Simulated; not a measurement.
# CH₃BF₂S: single points with varied inputs, part 2 of 2

Gaussian basis; the settings change from run to run. The steps go on from the part before.

## 7. wB97M-V/def2-mTZVPP

This run has atoms shaken by 0.08 Å, high accuracy, the search for lower states set to off.

The input, in.yaml:

```yaml
crystal:
  periodic: [false, false, false]
  atoms:
    - {symbol: C, position_ang: [-0.770517, 0.156972, 0.829381]}
    - {symbol: S, position_ang: [0.690635, -0.904784, 0.558667]}
    - {symbol: B, position_ang: [0.942274, -0.240637, -1.077546]}
    - {symbol: F, position_ang: [2.157359, -0.686167, -1.572521]}
    - {symbol: F, position_ang: [0.306454, 0.537058, -1.852036]}
    - {symbol: H, position_ang: [-0.620694, 1.152663, 0.878183]}
    - {symbol: H, position_ang: [-0.973901, -0.137509, 2.047231]}
    - {symbol: H, position_ang: [-1.727973, -0.103829, 0.151645]}
basis:
  gaussian: {orbitals: def2-mTZVPP}
hamiltonian: {xc: {name: wB97M-V}}
accuracy: high
scf: {lower_state_search: off}
```

On the command line:

```bash
dft run in.yaml --threads 2 --pin off --events-out ev --progress --plain --max-ram 22528MiB --backend cpu
```

Standard output (excerpt; [...] marks lines left out):

```text
Functional definition: wB97M-V
  name "wB97M-V"
  cite "Mardirossian & Head-Gordon, J. Chem. Phys. 144, 214110 (2016) doi:10.1063/1.4952647"
  cite "Becke, J. Chem. Phys. 107, 8554 (1997) doi:10.1063/1.475007"
  cite "Vydrov & Van Voorhis, J. Chem. Phys. 133, 244103 (2010) doi:10.1063/1.3521275"
  # Of w^i u^j: cxij and so on, Table III.
[...]
  gx(w, u) = 1 - cx + cx01*u + cx10*w
  gss(w, u) = css00 + css04*u^4 + css10*w + css20*w^2 + css43*w^4*u^3
  gos(w, u) = cos00 + cos10*w + (cos20 + cos21*u)*w^2 + (cos60 + cos61*u)*w^6
[...]
      + integral(e_c_pw_mod_opposite_spin*gos(b97_w_opposite, b97_u_opposite)) + vv10(b, c)
[...]
2668 factors; integrals over basis functions are off by at most 6.7e-9 eV
426 factors; integrals over basis functions are off by at most 1.6e-9 eV
[...]
mean field -18034.65711541 eV, -662.7614246617 hartree, gradient 8.6e-8 eV, S^2 0.000000; 0 other end points of the search recorded, 0 dependent functions left out
reference -18034.65712026 eV, -662.7614248400 hartree; 24, 24 occupied and 104, 104 virtual orbitals, 2668 factors
Total energy: -18034.65712026 eV, -662.7614248400 hartree
Checks for a lower state left out: stability, starts, cluster_reference, orbital_swaps, neighbouring_geometries, increment
```

Wall time 17 s (2 threads of AMD EPYC 7R13, shared host); peak memory 0.67 GiB.

## 8. CCSD/aug-cc-pVDZ

Options: charge +1, multiplicity 2, restricted open-shell orbitals, atoms shaken by 0.08 Å, a point charge of -1.00 e beside it.

The input, in.yaml:

```yaml
crystal:
  periodic: [false, false, false]
  atoms:
    - {symbol: C, position_ang: [-0.760170, 0.174897, 0.883316]}
    - {symbol: S, position_ang: [0.767527, -0.829215, 0.539328]}
    - {symbol: B, position_ang: [1.082511, -0.354131, -1.196323]}
    - {symbol: F, position_ang: [2.035647, -0.664901, -1.770156]}
    - {symbol: F, position_ang: [0.357639, 0.531285, -1.787062]}
    - {symbol: H, position_ang: [-0.579502, 1.332084, 0.846941]}
    - {symbol: H, position_ang: [-0.913846, -0.094068, 2.021156]}
    - {symbol: H, position_ang: [-1.562675, -0.303791, 0.139943]}
basis:
  gaussian: {orbitals: aug-cc-pVDZ, point_charges: [{charge: -1.00, position_ang: [6.157, -0.882, 0.508]}]}
total_charge: 1
magnetization: {spin_polarized: false, initial_magnetization: 1}
hamiltonian: {xc: {name: HF}}
correlation: {method: ccsd}
```

On the command line:

```bash
dft run in.yaml --threads 2 --pin off --events-out ev --progress --plain --max-ram 22528MiB --backend cuda --devices 0, --max-vram 18GiB
```

Standard output (excerpt; [...] marks lines left out):

```text
Functional definition: HF
  name "HF"
  cite "Fock, Z. Phys. 61, 126 (1930) doi:10.1007/BF01340294"
  parent pbe
[...]
1417 factors; integrals over basis functions are off by at most 1.1e-3 eV
[...]
mean field -17975.68065034 eV, -660.5940795459 hartree, gradient 2.5e-6 eV, S^2 0.750000; 1 other end points of the search recorded, 0 dependent functions left out
determinant -17975.68065034 eV, -660.5940795459 hartree, with singles and doubles -17996.85602331 eV, -661.3722601496 hartree
determinant -17973.73463605 eV, -660.5225648401 hartree, with singles and doubles -17995.02545509 eV, -661.3049880081 hartree
9 core orbitals not correlated: weight in the atoms' cores, before any rotation towards them, 1.000 or more for the frozen orbitals, at most 0.000 for the correlated occupied ones
reference -17975.68065034 eV, -660.5940795459 hartree; 15, 14 occupied and 122, 123 virtual orbitals, 1417 factors
second order -20.04176844 eV of doubles, -0.08238386 eV of singles
cycle   1  -21.13384349 eV  change   -6.9e-1 eV  update   3.5e-2
[...]
cycle  11  -21.19086715 eV  change    1.2e-6 eV  update   2.9e-5
Total energy: -17996.87151749 eV, -661.3728295502 hartree
```

It took 3.1 s on 1 × H100 (card shared with other runs) with 2 threads of AMD EPYC 7R13, shared host; peak host memory 0.99 GiB.

T1 0.017.

## 9. BLYP/6-31G*

This run has density fitting with def2-universal-jkfit.

The input, in.yaml:

```yaml
crystal:
  periodic: [false, false, false]
  atoms:
    - {symbol: C, position_ang: [-0.803302, 0.136920, 0.921919]}
    - {symbol: S, position_ang: [0.719295, -0.779625, 0.569872]}
    - {symbol: B, position_ang: [1.068102, -0.245305, -1.103534]}
    - {symbol: F, position_ang: [2.133848, -0.711848, -1.727676]}
    - {symbol: F, position_ang: [0.295401, 0.609586, -1.753226]}
    - {symbol: H, position_ang: [-0.637525, 1.208964, 0.840252]}
    - {symbol: H, position_ang: [-1.080657, -0.107343, 1.946108]}
    - {symbol: H, position_ang: [-1.602963, -0.168649, 0.250486]}
basis:
  gaussian: {orbitals: "6-31G*", fitting: {mean_field: def2-universal-jkfit}}
hamiltonian: {xc: {name: BLYP}}
```

On the command line:

```bash
dft run in.yaml --threads 2 --pin off --events-out ev --progress --plain --max-ram 22528MiB --backend cpu
```

Standard output:

```text
Functional definition: BLYP
  name "BLYP"
  cite "Becke, Phys. Rev. A 38, 3098 (1988) doi:10.1103/PhysRevA.38.3098"
  cite "Lee, Yang & Parr, Phys. Rev. B 37, 785 (1988) doi:10.1103/PhysRevB.37.785"
  parameter beta = 0.0042
  parameter a = 0.04918
  parameter b = 0.132
  parameter c = 0.2533
  parameter d = 0.349
  exchange = b88_x(beta = beta)
  correlation = lyp_c(a = a, b = b, c = c, d = d)
486 factors; integrals over basis functions are off by at most 6.4e-2 eV
mean field evaluation 1: about -18027.3588 eV, gradient 5.4e1 eV
mean field evaluation 2: about -18018.4398 eV, gradient 8.5e1 eV
mean field evaluation 4: about -18032.9983 eV, gradient 3.4e0 eV
mean field evaluation 8: about -18033.0199 eV, gradient 8.2e-2 eV
mean field -18033.01988753 eV, -662.7012576469 hartree, gradient 3.9e-5 eV, S^2 0.000000; 0 other end points of the search recorded, 0 dependent functions left out
reference -18033.02013447 eV, -662.7012667219 hartree; 24, 24 occupied and 61, 61 virtual orbitals, 486 factors
Total energy: -18033.02013447 eV, -662.7012667219 hartree
```

It took 0.66 s on 2 threads of AMD EPYC 7R13, shared host.

## 10. SVWN5/def2-mTZVP

in.yaml, as its differences from that of step 9:

```diff
@@ -12,3 +12,4 @@
 basis:
-  gaussian: {orbitals: "6-31G*", fitting: {mean_field: def2-universal-jkfit}}
-hamiltonian: {xc: {name: BLYP}}
+  gaussian: {orbitals: def2-mTZVP}
+hamiltonian: {xc: {name: SVWN5}}
+output: {forces: true}
```

Launched as before.

Standard output (excerpt; [...] marks lines left out):

```text
Functional definition: SVWN5
  name "SVWN5"
  cite "Dirac, Proc. Camb. Phil. Soc. 26, 376 (1930) doi:10.1017/S0305004100016108"
  cite "Slater, Phys. Rev. 81, 385 (1951) doi:10.1103/PhysRev.81.385"
  cite "Vosko, Wilk & Nusair, Can. J. Phys. 58, 1200 (1980) doi:10.1139/p80-159"
[...]
1002 factors; their error is unknown
[...]
mean field -17949.25577743 eV, -659.6229833780 hartree, gradient 5.1e-5 eV, S^2 0.000000; 0 other end points of the search recorded, 0 dependent functions left out
[...]
reference -17949.25581314 eV, -659.6229846902 hartree; 24, 24 occupied and 83, 83 virtual orbitals, 1002 factors
Total energy: -17949.25581314 eV, -659.6229846902 hartree
Atom 0 at    -0.803302     0.136920     0.921919 Å, force     0.242627    -0.122473    -0.115236 eV/Å
Atom 1 at     0.719295    -0.779625     0.569872 Å, force     0.176854    -0.080962    -0.094061 eV/Å
Atom 2 at     1.068102    -0.245305    -1.103534 Å, force    -0.008629    -0.043077     0.104358 eV/Å
Atom 3 at     2.133848    -0.711848    -1.727676 Å, force     0.029736    -0.024029     0.005508 eV/Å
Atom 4 at     0.295401     0.609586    -1.753226 Å, force    -0.081133     0.049199     0.019825 eV/Å
Atom 5 at    -0.637525     1.208964     0.840252 Å, force     0.007676     0.322437    -0.020213 eV/Å
Atom 6 at    -1.080657    -0.107343     1.946108 Å, force    -0.109338    -0.043195     0.281605 eV/Å
Atom 7 at    -1.602963    -0.168649     0.250486 Å, force    -0.257793    -0.057901    -0.181787 eV/Å
Dipole moment:    -0.366406     0.132052     0.273729 e Å
```

Run time: 0.76 s. Hardware: 2 threads of AMD EPYC 7R13, shared host.

Largest force 0.323 eV/Å, dipole 2.29 D.

## 11. All runs side by side

| level | charge | multiplicity | geometry | functions | energy (eV) | time |
| --- | --- | --- | --- | --- | --- | --- |
| HF/def2-SVP | 0 | 1 | relaxed | 89 | -17973.888 | 0.3 s |
| SVWN5/x2c-TZVPPall | 0 | 1 | relaxed | 208 | -17984.385 | 1.4 s |
| B3LYP5/STO-3G | 1 | 2 | relaxed | 32 | -17803.110 | 2.4 s |
| CAM-B3LYP/aug-pcseg-2 | -1 | 2 | relaxed | 303 | -18069.115 | 15 s |
| CCSD(T)/def2-mTZVP | 0 | 3 | shaken | 107 | -18027.183 | 15 s |
| wB97M-V/def2-mTZVPP | 0 | 1 | shaken | 128 | -18034.657 | 17 s |
| CCSD/aug-cc-pVDZ | 1 | 2 | shaken, point charge | 146 | -17996.872 | 3.1 s |
| BLYP/6-31G* | 0 | 1 | relaxed | 85 | -18033.020 | 0.66 s |
| SVWN5/def2-mTZVP | 0 | 1 | relaxed | 107 | -17949.256 | 0.76 s |

## 12. Results

What follows sums up all 2 parts.

| quantity | value |
| --- | --- |
| runs | 9 |
| quickest | HF/def2-SVP, 0.3 s |
| slowest | wB97M-V/def2-mTZVPP, 17 s |
| spread of total energies, same state and geometry | 83.8 eV |
| dipole, same state and geometry | 2.21 to 2.29 D |

Run time spans a factor of 57, from HF/def2-SVP to wB97M-V/def2-mTZVPP. The jobs differ in tasks and options as well as level. Some of these runs are scalar-relativistic and others not, which shifts the totals of all-electron atoms past neon by eV; core potentials, where a basis has them, take the core out of the total altogether. At the PBE0-D4/def2-TZVP geometry and in the same state, runs without warnings or point charges leave forces up to 0.81 eV/Å (HF/def2-SVP).
